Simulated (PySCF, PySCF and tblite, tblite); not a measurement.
# C₈H₈O: conformers and averaged spectra, part 2 of 3

PySCF and tblite. Atoms count from 0.

## 9. Single-point energy, conformer 2: B3LYP/def2-SVPD in chloroform

Job settings and geometry (Å):

```
{"job": {"xc": "B3LYP", "basis": "def2-SVPD", "solvent": "chloroform", "kind": "sp"}, "charge": 0, "multiplicity": 1}
C      2.555325    -0.094309     0.622593
C      2.386694     0.629523    -0.485158
O      1.221275     0.901349    -1.123056
C      0.057183     0.402476    -0.593088
C     -0.641338     1.144118     0.357559
C     -1.847561     0.654329     0.854360
C     -2.349212    -0.567515     0.405839
C     -1.640377    -1.301348    -0.545064
C     -0.432287    -0.820545    -1.046200
H      1.722451    -0.562474     1.150736
H      3.562969    -0.225659     1.016744
H      3.219044     1.098822    -1.016385
H     -0.231683     2.098933     0.692602
H     -2.400986     1.234566     1.597116
H     -3.296164    -0.946999     0.796114
H     -2.031328    -2.256865    -0.902855
H      0.138998    -1.376372    -1.791768
```

What it wrote:

```text
coarse grid: 14736 points
cycle   1  E = -384.4470002666  dE =  1.365e+00  |g| = 5.735e-01  |ddm| = 1.915e+01
cycle   2  E = -384.4098138406  dE =  3.719e-02  |g| = 7.249e-01  |ddm| = 4.744e+00
cycle   3  E = -384.5199514799  dE = -1.101e-01  |g| = 9.059e-02  |ddm| = 1.747e+00
cycle   4  E = -384.5215317345  dE = -1.580e-03  |g| = 3.494e-02  |ddm| = 4.086e-01
cycle   5  E = -384.5218184430  dE = -2.867e-04  |g| = 1.052e-02  |ddm| = 1.908e-01
cycle   6  E = -384.5218437864  dE = -2.534e-05  |g| = 3.863e-03  |ddm| = 2.944e-02
cycle   7  E = -384.5218474725  dE = -3.686e-06  |g| = 5.301e-04  |ddm| = 1.056e-02
final grid: 143848 points
cycle   8  E = -384.6026189902  dE = -4.956e-05  |g| = 5.219e-03  |ddm| = 5.806e-01
cycle   9  E = -384.6026157233  dE =  3.267e-06  |g| = 6.643e-03  |ddm| = 4.871e-02
cycle  10  E = -384.6026259520  dE = -1.023e-05  |g| = 1.201e-03  |ddm| = 3.291e-02
cycle  11  E = -384.6026262428  dE = -2.908e-07  |g| = 1.843e-04  |ddm| = 3.042e-03
cycle  12  E = -384.6026262481  dE = -5.256e-09  |g| = 1.101e-04  |ddm| = 1.101e-03
cycle  13  E = -384.6026262511  dE = -3.050e-09  |g| = 2.583e-05  |ddm| = 2.492e-04
cycle  14  E = -384.6026262513  dE = -1.686e-10  |g| = 5.794e-06  |ddm| = 1.265e-04
converged SCF energy = -384.6026262513
```

Run time: 21 s. Hardware: 1 thread of Arm Neoverse V1, shared host; peak memory 1.1 GiB.

In short: HOMO -6.67 eV, LUMO -0.62 eV; dipole 1.06 D.

## 10. Couplings, conformer 1: B3LYP/pcSseg-1+pcJ-1

Job settings and geometry (Å):

```
{"job": {"xc": "B3LYP", "basis": {"default": "pcSseg-1", "H": "pcJ-1"}, "nuclei": ["H", "F", "P", "Si", "B"], "kind": "j"}, "charge": 0, "multiplicity": 1}
C      3.517814    -0.234405    -0.218590
C      2.296421     0.098092     0.194269
O      1.284353    -0.802624     0.239429
C     -0.005392    -0.370491     0.203137
C     -0.960489    -1.193324     0.806258
C     -2.300165    -0.822048     0.787463
C     -2.697431     0.368327     0.174775
C     -1.739800     1.178285    -0.430893
C     -0.393167     0.814049    -0.428313
H      3.734845    -1.240183    -0.585298
H      4.321361     0.501033    -0.174082
H      2.046975     1.098765     0.569630
H     -0.626430    -2.115210     1.285919
H     -3.042764    -1.467720     1.262652
H     -3.750108     0.658597     0.165473
H     -2.040407     2.104801    -0.926294
H      0.347386     1.436083    -0.934612
```

What it wrote:

```text
coarse grid: 14736 points
cycle   1  E = -384.6650604289  dE =  1.444e+00  |g| = 6.254e-01  |ddm| = 3.829e+00
cycle   2  E = -384.6098364228  dE =  5.522e-02  |g| = 8.215e-01  |ddm| = 1.249e+00
cycle   3  E = -384.7469832078  dE = -1.371e-01  |g| = 1.182e-01  |ddm| = 7.568e-01
cycle   4  E = -384.7499902427  dE = -3.007e-03  |g| = 4.207e-02  |ddm| = 1.349e-01
cycle   5  E = -384.7503885503  dE = -3.983e-04  |g| = 1.931e-02  |ddm| = 5.329e-02
cycle   6  E = -384.7504745599  dE = -8.601e-05  |g| = 4.951e-03  |ddm| = 1.968e-02
cycle   7  E = -384.7504793986  dE = -4.839e-06  |g| = 1.667e-03  |ddm| = 5.121e-03
final grid: 143848 points
cycle   8  E = -384.8328960507  dE = -4.354e-05  |g| = 7.509e-03  |ddm| = 3.637e-02
cycle   9  E = -384.8328764417  dE =  1.961e-05  |g| = 1.227e-02  |ddm| = 1.456e-02
cycle  10  E = -384.8329078476  dE = -3.141e-05  |g| = 1.968e-03  |ddm| = 1.038e-02
cycle  11  E = -384.8329087851  dE = -9.375e-07  |g| = 3.033e-04  |ddm| = 2.087e-03
cycle  12  E = -384.8329087984  dE = -1.329e-08  |g| = 2.044e-04  |ddm| = 4.496e-04
cycle  13  E = -384.8329088093  dE = -1.090e-08  |g| = 3.018e-05  |ddm| = 1.916e-04
cycle  14  E = -384.8329088094  dE = -1.675e-10  |g| = 1.503e-05  |ddm| = 3.747e-05
converged SCF energy = -384.8329088094

Indirect spin-spin couplings (Hz)
  i      j    bonds     total        FC       PSO       DSO        SD
  9 H   10 H    2     -0.939    -0.837     3.486    -3.589         -
  9 H   11 H    3     14.511    15.337     2.310    -3.136         -
  9 H   15 H    7     -0.203    -0.072     0.567    -0.697         -
 10 H   11 H    3      7.162     7.515     0.140    -0.492         -
 10 H   15 H    7     -0.165    -0.070     0.409    -0.504         -
 10 H   16 H    6      0.221     0.261     0.037    -0.077         -
 11 H   12 H    5     -0.190    -0.027     0.853    -1.017         -
 11 H   13 H    6     -0.183    -0.023     0.728    -0.889         -
 11 H   14 H    7     -0.158    -0.019     0.593    -0.732         -
 11 H   16 H    5      0.247    -0.198    -1.946     2.391         -
 12 H   13 H    3      9.226     9.440     0.140    -0.355         -
 12 H   14 H    4      0.670     0.983     1.472    -1.785         -
 12 H   15 H    5      0.211     0.534     1.484    -1.807         -
 12 H   16 H    4      2.332     2.649     1.595    -1.912         -
 13 H   14 H    3      8.152     8.383     0.201    -0.431         -
 13 H   15 H    4      1.182     1.501     1.508    -1.827         -
 13 H   16 H    5      0.199     0.521     1.456    -1.778         -
 14 H   15 H    3      8.285     8.521     0.188    -0.425         -
 14 H   16 H    4      0.551     0.856     1.433    -1.737         -
 15 H   16 H    3      9.218     9.415     0.007    -0.203         -
```

Run time: 40 s. Hardware: 1 thread of Arm Neoverse V1, shared host; peak memory 1.1 GiB.

Key values: HOMO -6.26 eV, LUMO -0.57 eV; dipole 1.10 D.

## 11. Couplings, conformer 2: B3LYP/pcSseg-1+pcJ-1

Job settings and geometry (Å):

```
{"job": {"xc": "B3LYP", "basis": {"default": "pcSseg-1", "H": "pcJ-1"}, "nuclei": ["H", "F", "P", "Si", "B"], "kind": "j"}, "charge": 0, "multiplicity": 1}
C      2.555325    -0.094309     0.622593
C      2.386694     0.629523    -0.485158
O      1.221275     0.901349    -1.123056
C      0.057183     0.402476    -0.593088
C     -0.641338     1.144118     0.357559
C     -1.847561     0.654329     0.854360
C     -2.349212    -0.567515     0.405839
C     -1.640377    -1.301348    -0.545064
C     -0.432287    -0.820545    -1.046200
H      1.722451    -0.562474     1.150736
H      3.562969    -0.225659     1.016744
H      3.219044     1.098822    -1.016385
H     -0.231683     2.098933     0.692602
H     -2.400986     1.234566     1.597116
H     -3.296164    -0.946999     0.796114
H     -2.031328    -2.256865    -0.902855
H      0.138998    -1.376372    -1.791768
```

What it wrote:

```text
coarse grid: 14736 points
cycle   1  E = -384.6668702441  dE =  1.432e+00  |g| = 6.148e-01  |ddm| = 3.840e+00
cycle   2  E = -384.6280467612  dE =  3.882e-02  |g| = 7.698e-01  |ddm| = 1.117e+00
cycle   3  E = -384.7465929995  dE = -1.185e-01  |g| = 1.007e-01  |ddm| = 6.353e-01
cycle   4  E = -384.7485319910  dE = -1.939e-03  |g| = 3.816e-02  |ddm| = 1.049e-01
cycle   5  E = -384.7488626661  dE = -3.307e-04  |g| = 1.433e-02  |ddm| = 4.603e-02
cycle   6  E = -384.7489123029  dE = -4.964e-05  |g| = 4.727e-03  |ddm| = 1.593e-02
cycle   7  E = -384.7489174703  dE = -5.167e-06  |g| = 1.183e-03  |ddm| = 4.528e-03
final grid: 143848 points
cycle   8  E = -384.8315995457  dE = -3.964e-05  |g| = 7.712e-03  |ddm| = 3.292e-02
cycle   9  E = -384.8315789848  dE =  2.056e-05  |g| = 1.260e-02  |ddm| = 1.491e-02
cycle  10  E = -384.8316117419  dE = -3.276e-05  |g| = 2.151e-03  |ddm| = 1.097e-02
cycle  11  E = -384.8316128853  dE = -1.143e-06  |g| = 2.764e-04  |ddm| = 2.293e-03
cycle  12  E = -384.8316128960  dE = -1.068e-08  |g| = 1.745e-04  |ddm| = 3.529e-04
cycle  13  E = -384.8316129034  dE = -7.467e-09  |g| = 3.344e-05  |ddm| = 1.575e-04
cycle  14  E = -384.8316129036  dE = -2.211e-10  |g| = 1.661e-05  |ddm| = 4.093e-05
converged SCF energy = -384.8316129036

Indirect spin-spin couplings (Hz)
  i      j    bonds     total        FC       PSO       DSO        SD
  9 H   10 H    2     -1.989    -1.938     3.245    -3.297         -
  9 H   11 H    3     15.116    15.920     2.289    -3.093         -
  9 H   12 H    6      0.233     0.195    -0.296     0.333         -
  9 H   16 H    6      0.174     0.157    -0.199     0.216         -
 10 H   11 H    3      7.701     8.059     0.192    -0.550         -
 10 H   15 H    7     -0.150    -0.015     0.618    -0.753         -
 11 H   12 H    5      0.163     0.288     0.542    -0.667         -
 11 H   16 H    5      0.155     0.282     0.557    -0.684         -
 12 H   13 H    3      9.071     9.275     0.106    -0.310         -
 12 H   14 H    4      0.696     1.004     1.455    -1.763         -
 12 H   15 H    5      0.240     0.563     1.470    -1.793         -
 12 H   16 H    4      2.091     2.405     1.601    -1.915         -
 13 H   14 H    3      8.286     8.519     0.177    -0.411         -
 13 H   15 H    4      1.167     1.485     1.496    -1.814         -
 13 H   16 H    5      0.235     0.558     1.472    -1.795         -
 14 H   15 H    3      8.293     8.527     0.178    -0.413         -
 14 H   16 H    4      0.701     1.010     1.458    -1.767         -
 15 H   16 H    3      9.047     9.251     0.115    -0.320         -
```

Run time: 40 s. Hardware: 1 thread of Arm Neoverse V1, shared host; peak memory 1.1 GiB.

In short: HOMO -6.56 eV, LUMO -0.58 eV; dipole 0.88 D.

## 12. Boltzmann average: properties at wB97X-D/pcSseg-1 in chloroform

Job settings and geometry (Å):

```
{"job": {"study": "conf", "smiles": "C=COc1ccccc1", "search": {"seed": 9310, "n_embed": 90, "ff_keep": 18, "window": 3.0, "nmax": 8, "temps": [220, 260, 298.15, 340, 380], "t_ref": 298.15, "order": 0.001, "geom": true}, "level": {"nmr": {"xc": "wB97X-D", "basis": "pcSseg-1", "solvent": "chloroform"}, "sp": {"xc": "B3LYP", "basis": "def2-SVPD", "solvent": "chloroform"}, "j": {"xc": "B3LYP", "basis": {"default": "pcSseg-1", "H": "pcJ-1"}, "nuclei": ["H", "F", "P", "Si", "B"], "top": 4}}, "kind": "conf"}, "charge": 0, "multiplicity": 1}
C      3.517814    -0.234405    -0.218590
C      2.296421     0.098092     0.194269
O      1.284353    -0.802624     0.239429
C     -0.005392    -0.370491     0.203137
C     -0.960489    -1.193324     0.806258
C     -2.300165    -0.822048     0.787463
C     -2.697431     0.368327     0.174775
C     -1.739800     1.178285    -0.430893
C     -0.393167     0.814049    -0.428313
H      3.734845    -1.240183    -0.585298
H      4.321361     0.501033    -0.174082
H      2.046975     1.098765     0.569630
H     -0.626430    -2.115210     1.285919
H     -3.042764    -1.467720     1.262652
H     -3.750108     0.658597     0.165473
H     -2.040407     2.104801    -0.926294
H      0.347386     1.436083    -0.934612
```

What it wrote:

```text
conformer  sym    E(xTB)   E(DFT)   G(298.15 K)  weight  dipole/D
    1     C1      0.000    0.000    0.000   0.8476    1.280
    2     Cs      0.781    0.447    1.017   0.1524    1.059

mean shielding (ppm) by class
class atoms           220 K      260 K   298.15 K      340 K      380 K
  0 C  0             84.294     84.472     84.616      84.75     84.859
  1 C  1             27.515     27.354     27.225     27.104     27.006
  2 O  2            159.428     159.55    159.648    159.739    159.814
  3 C  3             20.915      20.98     21.033     21.081     21.121
  4 C  4,8           61.604     61.418     61.268     61.128     61.014
  5 C  5,7           47.307     47.305     47.304     47.303     47.302
  6 C  6             54.913     54.833     54.769     54.709      54.66
  7 H  9             26.324      26.36     26.389     26.416     26.438
  8 H  10            26.596     26.608     26.619     26.628     26.636
  9 H  11             24.68     24.672     24.666      24.66     24.655
 10 H  12,16         24.174     24.169     24.165     24.162     24.159
 11 H  13,15         23.729     23.726     23.724     23.722     23.721
 12 H  14            24.004     23.999     23.995     23.991     23.988
```

The search (ETKDG and KDG, MMFF94s, GFN2-xTB) embedded 90 structures, kept 3 distinct ones after the force field and 2 after xTB; 2 were carried on (window 3.0 kcal/mol at the search's own energies). Energies: B3LYP/def2-SVPD in chloroform with D3(BJ).

The conformers at 298 K:

| no. | group | mirror pair | ΔE xTB | ΔE DFT | ΔG | weight (%) | μ (D) | C0–C1–O2–C3 (°) | C1–O2–C3–C4 (°) | A, B, C (GHz) |
| --- | --- | --- | --- | --- | --- | --- | --- | --- | --- | --- |
| 1 | C1 | yes | 0.00 | 0.00 | 0.00 | 84.8 | 1.28 | -157 | -153 | 4.98, 0.99, 0.84 |
| 2 | Cs | no | 0.78 | 0.45 | 1.02 | 15.2 | 1.06 | 1 | 89 | 3.66, 1.17, 1.07 |

Energies in kcal/mol. ΔG holds xTB vibrations and rotation, symmetry numbers and mirror pairs.

Weights (%) by temperature:

| no. | 220 K | 260 K | 298 K | 340 K | 380 K |
| --- | --- | --- | --- | --- | --- |
| 1 | 88.7 | 86.5 | 84.8 | 83.1 | 81.8 |
| 2 | 11.3 | 13.5 | 15.2 | 16.9 | 18.2 |

How the weights hang on the way they are made:

| scheme | 1 | 2 | mean μ (D) |
| --- | --- | --- | --- |
| DFT free energy | 85 | 15 | 1.25 |
| DFT energy, symmetry counted | 81 | 19 | 1.24 |
| DFT energy alone | 68 | 32 | 1.21 |
| xTB energy, symmetry counted | 88 | 12 | 1.25 |
| xTB free energy | 91 | 9 | 1.26 |
| lowest conformer only | 100 | 0 | 1.28 |
| equal weights | 50 | 50 | 1.17 |
| conformers found from three starts alone | 100 | 0 | 1.28 |

Shifts against references run at the same level (1H TMS 31.36, 17O H2O 339.6, 13C TMS 185.3 ppm of shielding), by class of atoms, at 298 K:

| atoms | environment | no. 1 | no. 2 | average | measured |
| --- | --- | --- | --- | --- | --- |
| C3 | aromatic carbon bearing oxygen | 164.7 | 161.7 | 164.2 | – |
| C1 | alkene carbon bearing oxygen | 156.9 | 164.3 | 158.1 | – |
| C5, C7 | aromatic CH | 138.0 | 138.0 | 138.0 | – |
| C6 | aromatic CH | 130.0 | 133.6 | 130.5 | – |
| C4, C8 | aromatic CH | 122.7 | 131.2 | 124.0 | – |
| C0 | β carbon of an enol-ether or enamine type C=C | 101.9 | 93.8 | 100.7 | – |
| H13, H15 | hydrogen on an aromatic CH | 7.62 | 7.74 | 7.64 | – |
| H14 | hydrogen on an aromatic CH | 7.33 | 7.56 | 7.37 | – |
| H12, H16 | hydrogen on an aromatic CH | 7.16 | 7.38 | 7.20 | – |
| H11 | hydrogen on an alkene carbon bearing oxygen | 6.64 | 7.00 | 6.70 | 6.64 |
| H9 | hydrogen on a β carbon of an enol-ether or enamine type C=C | 5.22 | 3.58 | 4.97 | 4.74 |
| H10 | hydrogen on a β carbon of an enol-ether or enamine type C=C | 4.83 | 4.25 | 4.74 | 4.40 |
| O2 | ether oxygen | 180.8 | 175.3 | 180.0 | – |

Measured: solution, not stated per compound (mostly CDCl3 or CCl4); Pretsch, Buehlmann, Badertscher, Structure Determination of Organic Compounds, 4th ed. (2009).

Couplings (Hz, B3LYP/pcSseg-1+pcJ-1; one pair named for each class, the eight largest averages at most for each number of bonds), from conformers that hold 100 % of the weight:

| pair | bonds | no. 1 | no. 2 | average |
| --- | --- | --- | --- | --- |
| H9–H10 | 2 | -0.9 | -2.0 | -1.1 |
| H9–H11 | 3 | 14.5 | 15.1 | 14.6 |
| H12–H13 | 3 | 9.2 | 9.1 | 9.2 |
| H13–H14 | 3 | 8.2 | 8.3 | 8.2 |
| H10–H11 | 3 | 7.2 | 7.7 | 7.2 |
| H12–H16 | 4 | 2.3 | 2.1 | 2.3 |
| H13–H15 | 4 | 1.2 | 1.2 | 1.2 |
| H12–H14 | 4 | 0.6 | 0.7 | 0.6 |

Effective distances for nuclear Overhauser effects, ⟨r⁻⁶⟩^(−1/6) as a mean over all pairs of two classes, so longer than the nearest pair where a class holds remote atoms (Å): H9···H10 1.88; H10···H11 2.46; H13···H14 2.49; H11···H12 2.63; H12···H13 2.79; H9···H11 3.11; H9···H12 4.14.

## 13. Shieldings, conformer 1: PBE0/pcSseg-1 in water

Job settings and geometry (Å):

```
{"job": {"xc": "PBE0", "basis": "pcSseg-1", "solvent": "water", "kind": "nmr", "pop": false}, "charge": 0, "multiplicity": 1}
C      3.517814    -0.234405    -0.218590
C      2.296421     0.098092     0.194269
O      1.284353    -0.802624     0.239429
C     -0.005392    -0.370491     0.203137
C     -0.960489    -1.193324     0.806258
C     -2.300165    -0.822048     0.787463
C     -2.697431     0.368327     0.174775
C     -1.739800     1.178285    -0.430893
C     -0.393167     0.814049    -0.428313
H      3.734845    -1.240183    -0.585298
H      4.321361     0.501033    -0.174082
H      2.046975     1.098765     0.569630
H     -0.626430    -2.115210     1.285919
H     -3.042764    -1.467720     1.262652
H     -3.750108     0.658597     0.165473
H     -2.040407     2.104801    -0.926294
H      0.347386     1.436083    -0.934612
```

What it wrote:

```text
coarse grid: 14736 points
cycle   1  E = -384.2370191165  dE =  1.526e+00  |g| = 5.347e-01  |ddm| = 3.969e+00
cycle   2  E = -384.2169640428  dE =  2.006e-02  |g| = 6.343e-01  |ddm| = 9.440e-01
cycle   3  E = -384.2981758629  dE = -8.121e-02  |g| = 8.180e-02  |ddm| = 4.943e-01
cycle   4  E = -384.2996243177  dE = -1.448e-03  |g| = 2.928e-02  |ddm| = 8.959e-02
cycle   5  E = -384.2998336071  dE = -2.093e-04  |g| = 9.550e-03  |ddm| = 3.240e-02
cycle   6  E = -384.2998534620  dE = -1.985e-05  |g| = 3.062e-03  |ddm| = 9.432e-03
cycle   7  E = -384.2998554829  dE = -2.021e-06  |g| = 7.141e-04  |ddm| = 2.758e-03
final grid: 143848 points
cycle   8  E = -384.3635592894  dE = -3.247e-05  |g| = 1.150e-02  |ddm| = 4.427e-02
cycle   9  E = -384.3635297101  dE =  2.958e-05  |g| = 1.728e-02  |ddm| = 1.997e-02
cycle  10  E = -384.3635854625  dE = -5.575e-05  |g| = 1.856e-03  |ddm| = 1.272e-02
cycle  11  E = -384.3635862772  dE = -8.147e-07  |g| = 2.692e-04  |ddm| = 1.831e-03
cycle  12  E = -384.3635862899  dE = -1.263e-08  |g| = 1.414e-04  |ddm| = 3.051e-04
cycle  13  E = -384.3635862948  dE = -4.943e-09  |g| = 2.174e-05  |ddm| = 1.176e-04
cycle  14  E = -384.3635862949  dE = -9.629e-11  |g| = 8.505e-06  |ddm| = 2.756e-05
converged SCF energy = -384.3635862949

GIAO shielding tensors (ppm)
atom      isotropic    diamagn.    paramagn.     s11        s22        s33       span
  0 C       84.401     255.929    -171.528    -20.747    110.652    163.297    184.045
  1 C       28.852     255.940    -227.087    -79.707     66.807     99.458    179.166
  2 O      148.114     400.541    -252.427     80.446    123.961    239.934    159.488
  3 C       22.150     255.004    -232.855    -67.383     21.407    112.426    179.808
  4 C       61.387     252.462    -191.075    -27.998     47.058    165.102    193.100
  5 C       48.464     253.577    -205.113    -60.895     31.047    175.239    236.134
  6 C       55.978     254.228    -198.251    -52.443     42.066    178.311    230.754
  7 C       48.228     253.451    -205.224    -61.624     31.156    175.151    236.774
  8 C       65.348     257.111    -191.762    -25.132     47.482    173.695    198.827
  9 H       26.043      30.384      -4.341     22.985     24.689     30.455      7.470
 10 H       26.337      27.824      -1.487     23.946     25.341     29.723      5.777
 11 H       24.512      31.162      -6.651     22.246     22.857     28.431      6.185
 12 H       23.910      31.237      -7.328     20.015     24.061     27.653      7.638
 13 H       23.556      28.899      -5.343     20.108     24.324     26.235      6.127
 14 H       23.841      28.949      -5.108     20.586     24.760     26.179      5.593
 15 H       23.561      29.933      -6.372     20.067     24.131     26.484      6.418
 16 H       24.144      32.849      -8.705     19.881     23.950     28.600      8.719
```

Run time: 27 s. Hardware: 1 thread of Arm Neoverse V1, shared host; peak memory 1.1 GiB.

This run: HOMO -6.57 eV, LUMO -0.44 eV; dipole 1.55 D.

## 14. Single-point energy, conformer 1: BHandHLYP/6-31+G* in water

The job, as its differences from that of step 13:

```diff
@@ -1,2 +1,2 @@
-{"job": {"xc": "PBE0", "basis": "pcSseg-1", "solvent": "water", "kind": "nmr", "pop": false}, "charge": 0, "multiplicity": 1}
+{"job": {"xc": "BHandHLYP", "basis": "6-31+G*", "solvent": "water", "kind": "sp"}, "charge": 0, "multiplicity": 1}
 C      3.517814    -0.234405    -0.218590
```

What it wrote:

```text
coarse grid: 14736 points
cycle   1  E = -384.6231193199  dE =  1.880e+00  |g| = 4.929e-01  |ddm| = 1.329e+01
cycle   2  E = -384.6484394101  dE = -2.532e-02  |g| = 4.214e-01  |ddm| = 5.459e+00
cycle   3  E = -384.6835534227  dE = -3.511e-02  |g| = 6.419e-02  |ddm| = 3.145e+00
cycle   4  E = -384.6843879608  dE = -8.345e-04  |g| = 2.542e-02  |ddm| = 2.676e-01
cycle   5  E = -384.6845498221  dE = -1.619e-04  |g| = 5.050e-03  |ddm| = 1.617e-01
cycle   6  E = -384.6845558573  dE = -6.035e-06  |g| = 1.435e-03  |ddm| = 2.586e-02
final grid: 143848 points
cycle   7  E = -384.6373098545  dE = -1.235e-05  |g| = 2.680e-03  |ddm| = 2.261e-01
cycle   8  E = -384.6373101541  dE = -2.996e-07  |g| = 2.673e-03  |ddm| = 4.084e-02
cycle   9  E = -384.6373118385  dE = -1.684e-06  |g| = 4.080e-04  |ddm| = 9.075e-03
cycle  10  E = -384.6373118743  dE = -3.578e-08  |g| = 9.394e-05  |ddm| = 3.810e-03
cycle  11  E = -384.6373118774  dE = -3.090e-09  |g| = 3.168e-05  |ddm| = 1.473e-03
cycle  12  E = -384.6373118776  dE = -2.689e-10  |g| = 1.183e-05  |ddm| = 3.135e-04
converged SCF energy = -384.6373118776
```

Wall time 12 s (1 thread of Arm Neoverse V1, shared host); peak memory 0.88 GiB.

Key values: HOMO -7.37 eV, LUMO 0.60 eV; dipole 1.67 D.

(Continued in part 3 of 3.)
